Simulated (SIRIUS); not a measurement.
The system is ZrB.

```
Zr B
1.0
     0.00000    2.32500    2.32500
     2.32500    0.00000    2.32500
     2.32500    2.32500    0.00000
Zr B
1 1
Cartesian
  0.0000 0.0000 0.0000
  2.3250 2.3250 2.3250
```

| Property | Result |
| --- | --- |
| Program | SIRIUS 7.12.0 |
| Task | single point |
| Functional | PBEsol |
| Potentials or basis | PseudoDojo 0.4.1 PBEsol standard (scalar relativistic) |
| Cutoff | 1054 eV |
| Density cutoff | 4214 eV |
| k mesh | 10 × 10 × 10 |
| Occupations | fermi-dirac, width 0.05 eV |
| Spin | no spin polarisation |

On this cell: pressure 29.3 GPa; largest force zero by symmetry; band gap on the k mesh none (metal or under the smearing width).

The same run follows on a disturbed copy (atoms moved at random, drawn with an rms of 0.05 Å):

```
CELL_PARAMETERS angstrom
0.00000 2.32500 2.32500
2.32500 0.00000 2.32500
2.32500 2.32500 0.00000
ATOMIC_POSITIONS crystal
Zr 0.99841 0.00989 0.00417
B 0.50243 0.49132 0.51522
```

Task: What does the disturbed cell give?

Result: The energy (extrapolated to zero smearing) moves by +6.4 meV/atom; pressure 29.5 GPa; largest force 0.507 eV/Å; band gap on the k mesh none (metal or under the smearing width).

Forces on the atoms (eV/Å):
```
Zr  -0.171  0.343 -0.331
B    0.171 -0.343  0.331
```

Stress tensor (GPa, compression positive):
```
29.34  0.07 -0.07
 0.07 29.59  0.13
-0.07  0.13 29.57
```

Caveats: the pressure on the cell as given is tens of GPa (some runs).

Of two timed runs behind this (PBEsol single point; inputs of 2 atoms), the shorter needed 19 s of wall time and the longer 3.1 min, on one thread of Intel Xeon 6975P-C (Granite Rapids). The hosts were shared with other jobs, which can slow a run.
